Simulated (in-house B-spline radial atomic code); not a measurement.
# Pu³²⁺: excited configurations

Wanted: excitation energies of Pu³²⁺ as differences of total energies (ΔSCF).

Program: in-house B-spline radial atomic code version 1. Level of theory: Dirac-Hartree-Fock, average of configuration, Fermi nucleus, basis-set limit. These are calculated values, not measurements, unless marked.

## (1) The system

| Property | Result |
| --- | --- |
| element | plutonium (Z = 94) |
| charge | +32 |
| electrons | 62 |
| configuration | [Kr] 4d10 4f14 5s2 |
| Hamiltonian | Dirac-Coulomb |
| nucleus | Fermi, rms radius 5.895 fm |

Outer shells as boxes (Hund's rule):

[Kr] 4d10 4f14 5s2
```
[Kr] core
4d [↑↓][↑↓][↑↓][↑↓][↑↓]
4f [↑↓][↑↓][↑↓][↑↓][↑↓][↑↓][↑↓]
5s [↑↓]
```

Input settings:

```ini
Z = 94
electrons = 62.0
configuration = [Kr] 4d10 4f14 5s2
hamiltonian = dirac
method = hf
spin_polarised = False
nucleus = fermi
rms_radius = 5.8948
mass_number = 244
atomic_mass = 244.064204401
speed_of_light = 137.035999084
```

From the earlier run of the reference: total energy -29190.029855 hartree. Levels, eight at most:

```
orbital  occupation  energy (eV)  <r> (bohr)
  4s1/2           2     -2498.30      0.3065
  4p1/2           2     -2322.81      0.3046
  4p3/2           4     -2050.18      0.3383
  4d3/2           4     -1773.22      0.3324
  4d5/2           6     -1722.39      0.3424
  4f5/2           6     -1359.85      0.3245
  4f7/2           8     -1346.27      0.3292
  5s1/2           2     -1168.19      0.5902
```

## (2) [Kr] 4d9 4f14 5s2 7s1

Input settings:

```ini
Z = 94
electrons = 62.0
configuration = [Kr] 4d9 4f14 5s2 7s1
hamiltonian = dirac
method = hf
spin_polarised = False
nucleus = fermi
rms_radius = 5.8948
mass_number = 244
atomic_mass = 244.064204401
speed_of_light = 137.035999084
```

## (3) Run with [Kr] 4d10 4f13 5s2 6s1

Settings: those of step 2 with these lines changed.

```diff
@@ -2,3 +2,3 @@
 electrons = 62.0
-configuration = [Kr] 4d9 4f14 5s2 7s1
+configuration = [Kr] 4d10 4f13 5s2 6s1
 hamiltonian = dirac
```

## (4) Configuration [Kr] 4d9 4f14 5s2 5f1

Settings: those of step 3 with these lines changed.

```diff
@@ -2,3 +2,3 @@
 electrons = 62.0
-configuration = [Kr] 4d10 4f13 5s2 6s1
+configuration = [Kr] 4d9 4f14 5s2 5f1
 hamiltonian = dirac
```

## (5) Configuration [Kr] 4d10 4f13 5s2 7s1

Settings: those of step 4 with these lines changed.

```diff
@@ -2,3 +2,3 @@
 electrons = 62.0
-configuration = [Kr] 4d9 4f14 5s2 5f1
+configuration = [Kr] 4d10 4f13 5s2 7s1
 hamiltonian = dirac
```

## (6) Configuration [Kr] 4d10 4f13 5s2 7g1

Settings: those of step 5 with these lines changed.

```diff
@@ -2,3 +2,3 @@
 electrons = 62.0
-configuration = [Kr] 4d10 4f13 5s2 7s1
+configuration = [Kr] 4d10 4f13 5s2 7g1
 hamiltonian = dirac
```

Q: How far above the reference does each configuration lie (order and size, in eV)?

The runs gave:

| net move | configuration | energy above the reference (eV) | with Breit, QED, recoil (eV) | largest <r> (bohr) |
| --- | --- | --- | --- | --- |
| 4f → 6s | [Kr] 4d10 4f13 5s2 6s1 | 640.33 | 641.09 | 0.966 |
| 4f → 7s | [Kr] 4d10 4f13 5s2 7s1 | 873.55 | 873.88 | 1.43 |
| 4d → 5f | [Kr] 4d9 4f14 5s2 5f1 | 988.67 | 987.20 | 0.724 |
| 4f → 7g | [Kr] 4d10 4f13 5s2 7g1 | 1030.21 | 1030.00 | 1.80 |
| 4d → 7s | [Kr] 4d9 4f14 5s2 7s1 | 1264.79 | 1263.78 | 1.43 |

Quantum defects of the promoted electron, δ = n − ζ/√(−2ε) with ζ = 33 and ε its orbital energy in hartree:

| promotion | δ |
| --- | --- |
| 4f → 6s | 1.423 |
| 4f → 7s | 1.409 |
| 4f → 7g | 0.166 |
| 4d → 7s | 1.408 |

**Reading.** The energies run from 640.33 eV (4f → 6s) to 1264.79 eV (4d → 7s). 1 of them lies more than 2 % above the ionisation threshold that Koopmans' theorem gives (1168.19 eV), where such states can decay by emitting an electron. Of those tabulated, the defect is largest for 6s (1.42) and least for 7g (0.17). These are averages over configurations, without correlation, not spectroscopic levels.

Run times: 6 timed runs behind this took 0.71 to 0.97 s of wall time each (median 0.76 s), on one thread (processor not recorded).
